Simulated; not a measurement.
# Si₄H₈: one molecule under many settings, part 2 of 2

Gaussian basis; the settings change from run to run.

### 9 BHLYP/aug-cc-pVTZ

Options: charge -1, multiplicity 2, restricted open-shell orbitals, D4 dispersion.

The input, in.yaml:

```yaml
crystal:
  periodic: [false, false, false]
  atoms:
    - {symbol: Si, position_ang: [-0.258230, -1.504336, 0.682691]}
    - {symbol: Si, position_ang: [1.219633, -0.639451, -0.947730]}
    - {symbol: Si, position_ang: [0.260454, 1.505056, -0.680315]}
    - {symbol: Si, position_ang: [-1.221341, 0.638909, 0.945869]}
    - {symbol: H, position_ang: [0.414895, -2.028118, 1.903846]}
    - {symbol: H, position_ang: [-1.197007, -2.542844, 0.173858]}
    - {symbol: H, position_ang: [1.044683, -1.224283, -2.306394]}
    - {symbol: H, position_ang: [2.659851, -0.719872, -0.576251]}
    - {symbol: H, position_ang: [1.201176, 2.539146, -0.166184]}
    - {symbol: H, position_ang: [-0.409133, 2.035056, -1.900774]}
    - {symbol: H, position_ang: [-1.055355, 1.225281, 2.305017]}
    - {symbol: H, position_ang: [-2.659645, 0.715467, 0.566357]}
basis:
  gaussian: {orbitals: aug-cc-pVTZ}
total_charge: -1
magnetization: {spin_polarized: false, initial_magnetization: 1}
hamiltonian: {xc: {name: BHLYP}, dispersion: d4}
output: {forces: true}
```

The run is started by

```sh
$ dft run in.yaml --threads 4 --pin off --events-out ev --progress --plain --max-ram 10444MiB
```

Output:

```text
Functional definition: BHLYP
  name "BHLYP"
  cite "Becke, J. Chem. Phys. 98, 1372 (1993) doi:10.1063/1.464304"
  cite "Becke, Phys. Rev. A 38, 3098 (1988) doi:10.1103/PhysRevA.38.3098"
  cite "Lee, Yang & Parr, Phys. Rev. B 37, 785 (1988) doi:10.1103/PhysRevB.37.785"
  parameter a = 0.5
  exchange = (1 - a)*b88_x + a*exact_x
  correlation = lyp_c
2028 factors; their error is unknown
mean field evaluation 1: about -31640.1645 eV, gradient 1.2e1 eV
mean field evaluation 2: about -31639.4509 eV, gradient 1.5e1 eV
mean field evaluation 4: about -31640.8225 eV, gradient 3.0e0 eV
mean field evaluation 8: about -31641.2510 eV, gradient 3.2e-1 eV
mean field evaluation 16: about -31641.2511 eV, gradient 7.4e-5 eV
mean field evaluation 32: about -31641.1648 eV, gradient 3.7e-1 eV
mean field evaluation 64: about -31640.9434 eV, gradient 1.8e-1 eV
mean field -31641.25112192 eV, -1162.7945315203 hartree, gradient 2.2e-6 eV, S^2 0.750000; 10 other end points of the search recorded, 0 dependent functions left out
the calculation of the forces begins
reference -31641.25136450 eV, -1162.7945404349 hartree; 33, 32 occupied and 351, 352 virtual orbitals, 2028 factors
Total energy: -31641.85641493 eV, -1162.8167756282 hartree
Atom 0 at    -0.258230    -1.504336     0.682691 Å, force     0.236180     1.364744    -0.616855 eV/Å
Atom 1 at     1.219633    -0.639451    -0.947730 Å, force    -1.104923     0.579808     0.859654 eV/Å
Atom 2 at     0.260454     1.505056    -0.680315 Å, force    -0.236370    -1.364858     0.616703 eV/Å
Atom 3 at    -1.221341     0.638909     0.945869 Å, force     1.106697    -0.579215    -0.857727 eV/Å
Atom 4 at     0.414895    -2.028118     1.903846 Å, force    -0.105349    -0.426615     0.152224 eV/Å
Atom 5 at    -1.197007    -2.542844     0.173858 Å, force    -0.037406    -0.402495     0.223386 eV/Å
Atom 6 at     1.044683    -1.224283    -2.306394 Å, force     0.370547    -0.166247    -0.225721 eV/Å
Atom 7 at     2.659851    -0.719872    -0.576251 Å, force     0.302656    -0.186892    -0.297985 eV/Å
Atom 8 at     1.201176     2.539146    -0.166184 Å, force     0.037430     0.403117    -0.223612 eV/Å
Atom 9 at    -0.409133     2.035056    -1.900774 Å, force     0.105418     0.425869    -0.151990 eV/Å
Atom 10 at    -1.055355     1.225281     2.305017 Å, force    -0.370007     0.165515     0.223769 eV/Å
Atom 11 at    -2.659645     0.715467     0.566357 Å, force    -0.304874     0.187270     0.298153 eV/Å
Dipole moment:     0.000344     0.000107     0.000368 e Å
```

Run time: 1.7 min. Hardware: 4 threads of AMD EPYC 7B13, shared host; peak memory 2.8 GiB.

Largest force 1.516 eV/Å.

### 10 B97M-V/def2-TZVP

Set apart from the defaults: charge +1, multiplicity 2, finite nuclei, high accuracy.

Edit in.yaml of step 9 so:

```diff
@@ -16,6 +16,7 @@
 basis:
-  gaussian: {orbitals: aug-cc-pVTZ}
-total_charge: -1
-magnetization: {spin_polarized: false, initial_magnetization: 1}
-hamiltonian: {xc: {name: BHLYP}, dispersion: d4}
+  gaussian: {orbitals: def2-TZVP, nuclear_model: gaussian}
+total_charge: 1
+magnetization: {spin_polarized: true, initial_magnetization: 1}
+hamiltonian: {xc: {name: B97M-V}}
+accuracy: high
 output: {forces: true}
```

The command is unchanged.

Output:

```text
Functional definition: B97M-V
  name "B97M-V"
  cite "Mardirossian & Head-Gordon, J. Chem. Phys. 142, 074111 (2015) doi:10.1063/1.4907719"
  cite "Becke, J. Chem. Phys. 107, 8554 (1997) doi:10.1063/1.475007"
  cite "Vydrov & Van Voorhis, J. Chem. Phys. 133, 244103 (2010) doi:10.1063/1.3521275"
  # Of w^i u^j: cxij and so on, Table III.
  parameter cx00 = 1.000
  parameter cx01 = 1.308
  parameter cx02 = 1.901
  parameter cx10 = 0.416
  parameter cx11 = 3.070
  parameter css00 = 1.000
  parameter css02 = -1.855
  parameter css10 = -5.668
  parameter css32 = -20.497
  parameter css42 = -20.364
  parameter cos00 = 1.000
  parameter cos01 = 1.573
  parameter cos03 = -6.298
  parameter cos10 = 2.535
  parameter cos32 = -6.427
  parameter b = 6.0
  parameter c = 0.01
  gx(w, u) = cx00 + cx01*u + cx02*u^2 + (cx10 + cx11*u)*w
  gss(w, u) = css00 + css02*u^2 + css10*w + (css32*w^3 + css42*w^4)*u^2
  gos(w, u) = cos00 + cos01*u + cos03*u^3 + cos10*w + cos32*w^3*u^2
  exchange = spin_sum(e_x_unif_s*gx(b97_w, b97_u_x))
  correlation = spin_sum(e_c_pw_mod_same_spin*gss(b97_w, b97_u_same))
      + integral(e_c_pw_mod_opposite_spin*gos(b97_w_opposite, b97_u_opposite)) + vv10(b, c)
3676 factors; integrals over basis functions are off by at most 3.9e-9 eV
mean field evaluation 1: about -31622.4429 eV, gradient 1.4e1 eV
mean field evaluation 2: about -31623.0536 eV, gradient 1.2e1 eV
mean field evaluation 4: about -31624.0998 eV, gradient 4.6e-1 eV
mean field evaluation 8: about -31624.0749 eV, gradient 8.9e-1 eV
mean field evaluation 16: about -31624.0828 eV, gradient 4.1e-4 eV
mean field evaluation 32: about -31623.7884 eV, gradient 3.8e0 eV
mean field -31624.08277601 eV, -1162.1636064453 hartree, gradient 8.8e-8 eV, S^2 0.757288; 5 other end points of the search recorded, 0 dependent functions left out
the calculation of the forces begins
reference -31624.08278448 eV, -1162.1636067563 hartree; 32, 31 occupied and 164, 165 virtual orbitals, 3676 factors
Total energy: -31624.08278448 eV, -1162.1636067563 hartree
Atom 0 at    -0.258230    -1.504336     0.682691 Å, force    -0.180472    -1.067333     0.487632 eV/Å
Atom 1 at     1.219633    -0.639451    -0.947730 Å, force     0.864160    -0.454602    -0.675398 eV/Å
Atom 2 at     0.260454     1.505056    -0.680315 Å, force     0.186178     1.068708    -0.481797 eV/Å
Atom 3 at    -1.221341     0.638909     0.945869 Å, force    -0.870267     0.453153     0.668830 eV/Å
Atom 4 at     0.414895    -2.028118     1.903846 Å, force    -0.024483     0.122327    -0.114345 eV/Å
Atom 5 at    -1.197007    -2.542844     0.173858 Å, force     0.071902     0.153919    -0.010984 eV/Å
Atom 6 at     1.044683    -1.224283    -2.306394 Å, force    -0.062934     0.073647     0.138139 eV/Å
Atom 7 at     2.659851    -0.719872    -0.576251 Å, force    -0.160094     0.043195     0.034993 eV/Å
Atom 8 at     1.201176     2.539146    -0.166184 Å, force    -0.071837    -0.153441     0.010949 eV/Å
Atom 9 at    -0.409133     2.035056    -1.900774 Å, force     0.024559    -0.122852     0.114668 eV/Å
Atom 10 at    -1.055355     1.225281     2.305017 Å, force     0.063978    -0.073955    -0.138612 eV/Å
Atom 11 at    -2.659645     0.715467     0.566357 Å, force     0.159309    -0.042767    -0.034075 eV/Å
Dipole moment:     0.000151     0.000042     0.000194 e Å
```

It took 2.1 min on 4 threads of AMD EPYC 7B13, shared host; peak memory 2 GiB.

Largest force 1.187 eV/Å, ⟨S²⟩ 0.757.

### 11 The runs in one table

```csv
level,charge,multiplicity,geometry,functions,energy (eV),time
r2SCAN50/aug-pcseg-2,0,1,"relaxed, point charge",384,-31638.437,16 s
B2PLYP/cc-pVDZ,-1,2,relaxed,112,-31625.160,23 s
wB97X/STO-3G,0,1,"relaxed, point charge",44,-31275.394,1.1 s
LC-wPBE/cc-pVTZ-DK,0,1,scaled,248,-31687.219,2.6 s
revPBE0/def2-SVPD,0,1,shaken,160,-31623.162,1.8 s
r2SCAN50/def2-mTZVP,1,2,"relaxed, point charge",112,-31629.707,14 s
r2SCANh/def2-TZVPD,0,1,relaxed,244,-31638.358,11 s
BHLYP/aug-cc-pVTZ,-1,2,relaxed,384,-31641.856,1.7 min
B97M-V/def2-TZVP,1,2,relaxed,196,-31624.083,2.1 min
```

### 12 Results

What follows sums up all 2 parts.

| quantity | value |
| --- | --- |
| runs | 9 |
| quickest | wB97X/STO-3G, 1.1 s |
| slowest | B97M-V/def2-TZVP, 2.1 min |

What this shows: The runs differ in state or geometry as well as level, so their energies can't be set against each other. Run time spans a factor of 107, from wB97X/STO-3G to B97M-V/def2-TZVP. The jobs differ in tasks and options as well as level. At the PBE0-D4/def2-TZVP geometry and in the same state, the sound runs without point charges leave forces up to 0.05 eV/Å (r2SCANh/def2-TZVPD).
